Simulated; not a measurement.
# ErAuO3: one candidate of a structure search, part 2 of 2

Aim: relax a trial structure of ErAuO3 and see where it ends, then test the end with a random kick.

DFT PBE, scalar-relativistic, plane waves, PAW; 4f electrons in the core of a trivalent norm-conserving potential. Earlier steps stand in the parts before.

## (5) Full relaxation

The end of the coarse run is made exact in the group found at a tolerance of 0.06 Å and reduced to its primitive cell.

The input, input.yaml:

```yaml
crystal:
  lattice:
    - [4.3410822404, 0.0, 0.0]
    - [0.0, 4.3410822404, 0.0]
    - [0.0, 0.0, 4.3410822404]
  atoms:
    - { symbol: Er, position: [0.5, 0.5, 0.5] }
    - { symbol: Au, position: [0.0, 0.0, 0.0], spin: 0.2 }
    - { symbol: O, position: [0.5, 0.5, 0.0], spin: 0.67 }
    - { symbol: O, position: [0.5, 0.0, 0.5], spin: 0.67 }
    - { symbol: O, position: [0.0, 0.5, 0.5], spin: 0.67 }
basis:
  ecutwfc: 770
kpoints:
  mp_grid: { grid: [10, 10, 10] }
hamiltonian:
  xc: pbe
  pseudopotentials:
    kind: paw
    paw: { Er: "pseudopotentials/pbe/nc/lanthanide_3plus/Er.nc.paw" }
scf:
  occupations: { method: gaussian, width: 0.1 }
output:
  forces: true
  stress: true
  eigenvalues: true
  populations: true
magnetization:
  spin_polarized: true
relax:
  adjacent_minimum: "off"
  f_tol: 0.01
  max_steps: 80
  cell: { stress_tol: 0.05 }
```

Launch:

```console
> dft run input.yaml --threads 1 --pin off --max-ram 2560MiB --backend cpu --events-out ev --progress --plain --runs-dir out
```

The log of the run, cut to the lines that bear on the results:

```text
Warning: RAYON_NUM_THREADS=1 ignored (pool sized by the plan → 1); use --threads N
Er: read from a norm-conserving record beside PAW files; such a site has no one-centre terms, and under a hybrid no exact exchange with its core (scaled_semilocal), whatever hamiltonian.pseudopotentials.frozen_core_exchange says
[...]
Pseudopotentials: kind: paw
Pseudopotential: Er, nc, valence charge 11, recommended cutoff 761.918815 eV (normal), <dir>
Pseudopotential: Au, paw, valence charge 19, recommended cutoff 420 eV (normal), Au.paw
Pseudopotential: O, paw, valence charge 6, recommended cutoff 420 eV (normal), O.paw
Functional definition: PBE
[...]
Crystal: 5 atoms, lattice volume = 81.808 Å³
Basis set: ecut = 770 eV, 3911 PW (Γ), exchange–correlation on 80×80×80 points (8 copies of the dense FFT grid, shifted against one another)
[...]
--- Relaxed structure (2 steps of the walk, 2 accepted, 1 SCFs on fresh bases) ---
  F+E_penalty+E_count = -16077.25847275 eV   max|allowed force component| = 2.919e-30 eV/Å   (the final SCF, on the basis selected at the relaxed cell)
  cell:  # Å, volume = 82.0529 Å³
    - [4.345416099567206, -2.8086478355647186e-35, -1.6049416203226962e-35]
    - [-2.8086478355647186e-35, 4.345416099567206, 0.0]
    - [-1.6049416203226962e-35, 0.0, 4.345416099567206]
  atoms:
    - { symbol: Er, position: [0.5, 0.5, 0.5] }
    - { symbol: Au, position: [4.6213753029901507e-38, -2.0218516950581903e-38, -1.4441797821844221e-39] }
    - { symbol: O, position: [0.5, 0.5, 1.299761803965965e-38] }
    - { symbol: O, position: [0.5, 3.0327775425873183e-38, 0.5] }
    - { symbol: O, position: [-1.4875051756499476e-37, 0.5, 0.5] }
--- Löwdin populations: 5 sites ---
  site symbol       q [e]    m [muB]
     0     Er     10.1926    -0.1238
     1     Au     18.2298     0.1239
     2      O      6.4842     0.6760
     3      O      6.4842     0.6760
     4      O      6.4842     0.6760
  spilling = 0.002602 (of n_electrons = 48.000000)
```

Wall time 2.4 min (1 thread of Arm Neoverse V1, shared host); peak memory 0.75 GiB.

Relaxation path:

```csv
step,E - E(step 1) (eV/cell),largest force component (eV/Å),pressure (GPa),volume (Å³)
1,0.0000,0.0000,0.24,81.81
2,-0.0002,0.0000,-0.01,82.05
3,-0.0002,0.0000,-0.01,82.05
```

Step 1 is the start. Step 3 repeats the geometry before it on a plane-wave basis chosen anew for that cell, so its energy need not be comparable with the rows above.

|  | before | after | change |
| --- | --- | --- | --- |
| a (Å) | 4.341 | 4.345 | +0.1 % |
| b (Å) | 4.341 | 4.345 | +0.1 % |
| c (Å) | 4.341 | 4.345 | +0.1 % |
| volume (Å³/atom) | 16.36 | 16.41 | +0.3 % |
| shortest distance (Å) | 2.171 | 2.173 | +0.1 % |
| space group (0.01 Å) | Pm-3m | Pm-3m | same |

The run keeps the 48 symmetry operations of the start, so it could not have lowered the symmetry.

By site:

```tsv
atom	moment in the atom's sphere (μB)	Löwdin electrons
Er1	-0.02	10.19
Au2	0.18	18.23
O3	0.60	6.48
O4	0.60	6.48
O5	0.60	6.48
```

## (6) Reference for the kick test

The input, input.yaml:

```yaml
crystal:
  lattice:
    - [4.3454160996, 0.0, 0.0]
    - [0.0, 4.3454160996, 0.0]
    - [0.0, 0.0, 8.6908321991]
  atoms:
    - { symbol: Er, position: [0.5, 0.5, 0.25] }
    - { symbol: Er, position: [0.5, 0.5, 0.75] }
    - { symbol: Au, position: [0.0, 1.0, 0.5], spin: 0.2 }
    - { symbol: Au, position: [0.0, 0.0, 1.0], spin: 0.2 }
    - { symbol: O, position: [0.5, 0.5, 0.0], spin: 0.66 }
    - { symbol: O, position: [0.5, 0.5, 0.5], spin: 0.66 }
    - { symbol: O, position: [0.5, 0.0, 0.25], spin: 0.66 }
    - { symbol: O, position: [0.5, 0.0, 0.75], spin: 0.66 }
    - { symbol: O, position: [1.0, 0.5, 0.25], spin: 0.66 }
    - { symbol: O, position: [1.0, 0.5, 0.75], spin: 0.66 }
basis:
  ecutwfc: 770
kpoints:
  mp_grid: { grid: [6, 6, 4] }
hamiltonian:
  xc: pbe
  pseudopotentials:
    kind: paw
    paw: { Er: "pseudopotentials/pbe/nc/lanthanide_3plus/Er.nc.paw" }
scf:
  occupations: { method: gaussian, width: 0.2 }
  lower_state_search: "off"
output:
  forces: true
  stress: true
  eigenvalues: true
  populations: true
magnetization:
  spin_polarized: true
```

Launch:

```console
> dft run input.yaml --threads 1 --pin off --max-ram 2560MiB --backend cpu --events-out ev --progress --plain --runs-dir out
```

The log of the run:

```text
Warning: RAYON_NUM_THREADS=1 ignored (pool sized by the plan → 1); use --threads N
Er: read from a norm-conserving record beside PAW files; such a site has no one-centre terms, and under a hybrid no exact exchange with its core (scaled_semilocal), whatever hamiltonian.pseudopotentials.frozen_core_exchange says
[... 10 set-up lines as earlier in the session ...]
Crystal: 10 atoms, lattice volume = 164.106 Å³
Basis set: ecut = 770 eV, 7891 PW (Γ), exchange–correlation on 80×80×160 points (8 copies of the dense FFT grid, shifted against one another)
Bands: 61, of which v1, the nominal top of the filled ones, is band 48 counted from 1 (47 counted from 0)
Symmetry: 32 space group operations
Space group: Pm-3m (ITA 221), of the structure as read, at distance tolerance 5.5e-5 Å
Magnetic group: BNS 221.92 (UNI 1594), of the structure as read, at distance tolerance 5.5e-5 Å
k-points: 30 of 144
[... 7 set-up lines as earlier in the session ...]
Starting moments: Σ|m| = 4.36 μB on 8 of 10 sites
[... 2 set-up lines as earlier in the session ...]
SCF iter   1: F=—  HF=-32169.705210 eV  |F-HF|=—  |Δ(HF+E_count)|=         —  Δρ=1.05e-1 (↑4.35e-2 ↓1.05e-1)  dr2=8.62e1  dr2_m=1.95e0  M=2.304 μB ∫|m|=2.899 μB  β_m=0.30  ethr=3.10e-3  ⟨swp⟩=5.7  Hψ=12898  notcnv=0
preconditioner: auto → Kerker (q_TF=auto, 2.495 Å⁻¹)  [metal: Δε(μ)=0.002 eV  Ē_g=9.411 eV  σ=0.200 eV  W_gap=0.01  n_scr=38 (ndim 8)  ℏωp=23.2 eV  f_vac=0.000  D(μ)=26.70/eV (n_scr^D=466)]
spin=Collinear: Kerker preconditioning applied to the charge; magnetization (m = ρ↑ − ρ↓) channel mixes plain (no charge-response kernel on spin).
SCF iter   2: F=—  HF=-32159.185343 eV  |F-HF|=—  |Δ(HF+E_count)|=    1.05e1  Δρ=4.21e-2 (↑2.65e-2 ↓4.21e-2)  dr2=1.72e1  dr2_m=3.14e-1  M=3.820 μB ∫|m|=4.106 μB  β_m=0.30  ethr=3.10e-3  ⟨swp⟩=3.0  Hψ=8280  notcnv=0  defer=195
SCF iter   3: F=—  HF=-32156.684519 eV  |F-HF|=—  |Δ(HF+E_count)|=    2.50e0  Δρ=3.56e-2 (↑1.92e-2 ↓3.56e-2)  dr2=5.57e0  dr2_m=2.73e-1  M=3.954 μB ∫|m|=4.193 μB  β_m=0.30  ethr=3.10e-3  ⟨swp⟩=3.3  Hψ=5791  notcnv=0  defer=241
SCF iter   4: F=—  HF=-32155.166198 eV  |F-HF|=—  |Δ(HF+E_count)|=    1.52e0  Δρ=2.03e-2 (↑2.03e-2 ↓1.77e-2)  dr2=4.31e0  dr2_m=9.53e-2  M=3.992 μB ∫|m|=4.254 μB  β_m=1.00  ethr=3.10e-3  ⟨swp⟩=3.1  Hψ=6921  notcnv=0  defer=255
SCF iter   5: F=—  HF=-32154.824115 eV  |F-HF|=—  |Δ(HF+E_count)|=   3.42e-1  Δρ=3.00e-2 (↑9.51e-3 ↓3.00e-2)  dr2=2.04e0  dr2_m=3.96e-1  M=3.990 μB ∫|m|=4.337 μB  β_m=0.30  ethr=3.10e-3  ⟨swp⟩=4.0  Hψ=6946  notcnv=0  defer=264
SCF iter   6: F=—  HF=-32154.585897 eV  |F-HF|=—  |Δ(HF+E_count)|=   2.38e-1  Δρ=1.40e-2 (↑5.95e-3 ↓1.40e-2)  dr2=3.03e-1  dr2_m=1.28e-1  M=4.018 μB ∫|m|=4.389 μB  β_m=0.30  ethr=2.12e-3  ⟨swp⟩=2.6  Hψ=4684  notcnv=0  defer=216
SCF iter   7: F=—  HF=-32154.564225 eV  |F-HF|=—  |Δ(HF+E_count)|=   2.17e-2  Δρ=5.94e-3 (↑5.94e-3 ↓5.74e-3)  dr2=4.71e-2  dr2_m=4.02e-2  M=4.018 μB ∫|m|=4.412 μB  β_m=0.30  ethr=3.15e-4  ⟨swp⟩=2.0  Hψ=4519  notcnv=0  defer=216
SCF iter   8: F=—  HF=-32154.573773 eV  |F-HF|=—  |Δ(HF+E_count)|=   9.55e-3  Δρ=4.91e-3 (↑4.91e-3 ↓4.16e-3)  dr2=2.05e-2  dr2_m=2.51e-2  M=4.018 μB ∫|m|=4.437 μB  β_m=0.30  ethr=4.91e-5  ⟨swp⟩=1.1  Hψ=4075  notcnv=0  defer=209
Mixer restart at iter 8: flushing history
spin-set hold released at iteration 8 (site moments contracting): the magnetisation degrees of freedom join the quasi-Newton model from the next iteration; the mixer history was flushed
SCF iter   9: F=—  HF=-32154.581914 eV  |F-HF|=—  |Δ(HF+E_count)|=   8.14e-3  Δρ=3.73e-3 (↑3.58e-3 ↓3.73e-3)  dr2=1.04e-2  dr2_m=1.73e-2  M=4.019 μB ∫|m|=4.459 μB  β_m=0.65  ethr=2.13e-5  ⟨swp⟩=1.0  Hψ=3529  notcnv=0  defer=209
SCF iter  10: F=—  HF=-32154.596738 eV  |F-HF|=—  |Δ(HF+E_count)|=   1.48e-2  Δρ=4.11e-3 (↑1.85e-3 ↓4.11e-3)  dr2=5.04e-2  dr2_m=6.51e-3  M=4.019 μB ∫|m|=4.506 μB  β_m=0.66  ethr=1.08e-5  ⟨swp⟩=2.0  Hψ=5346  notcnv=0  defer=209
SCF iter  11: F=—  HF=-32154.597799 eV  |F-HF|=—  |Δ(HF+E_count)|=   1.06e-3  Δρ=2.24e-3 (↑8.61e-4 ↓2.24e-3)  dr2=1.72e-2  dr2_m=1.27e-3  M=4.018 μB ∫|m|=4.539 μB  β_m=0.54  ethr=1.08e-5  ⟨swp⟩=2.1  Hψ=5394  notcnv=0  defer=209
SCF iter  12: F=—  HF=-32154.596684 eV  |F-HF|=—  |Δ(HF+E_count)|=   1.11e-3  Δρ=4.36e-4 (↑2.81e-4 ↓4.36e-4)  dr2=7.90e-4  dr2_m=8.89e-5  M=4.019 μB ∫|m|=4.545 μB  β_m=0.72  ethr=1.08e-5  ⟨swp⟩=1.9  Hψ=4130  notcnv=0  defer=211
SCF iter  13: F=—  HF=-32154.596875 eV  |F-HF|=—  |Δ(HF+E_count)|=   1.91e-4  Δρ=1.95e-4 (↑1.43e-4 ↓1.95e-4)  dr2=2.43e-4  dr2_m=9.98e-6  M=4.019 μB ∫|m|=4.550 μB  β_m=0.81  ethr=8.23e-7  ⟨swp⟩=2.2  Hψ=4502  notcnv=0  defer=211
Error: SIGTERM received: cancelled by the caller after 13 completed SCF iterations
```

Run time: 80 s. Hardware: 1 thread of Arm Neoverse V1, shared host.

Time ran out before the run ended; nothing from it is used below.

The cell holds 10 atoms, 2 times the relaxed one.

## (7) What came out

The summary covers parts 1 to 2. Changes of volume or cell count from the first structure of part 1.

```
                                                              quantity                                                                      value
                                symmetry at the end (tolerance 0.05 Å)                                                space group Pm-3m (No. 221)
                                                     conventional cell  a = 4.345 Å, b = 4.345 Å, c = 4.345 Å, α = 90.00°, β = 90.00°, γ = 90.00°
                                                                volume                                                              16.41 Å³/atom
energy over the elements (uncorrected; H, N, O, F and Cl as molecules)                                                              -0.92 eV/atom
                                                       gap on the mesh                                                               none (metal)
                                                          total moment                                                               2.01 μB/cell
```

In words: The space group Pm-3m (No. 221) is kept, and the volume per atom grows by 33.8 % from the first guess. A negative formation energy is needed for stability but isn't enough; other structures and compounds were not set against it here. No finished test with a distortion of lower symmetry is shown, so the end may be a saddle point. Spin-orbit coupling is left out for Au, Er. The lanthanide's 4f electrons sit in the core of its potential, so it is trivalent by construction and shows no f bands or moments. Other magnetic orders were not searched.

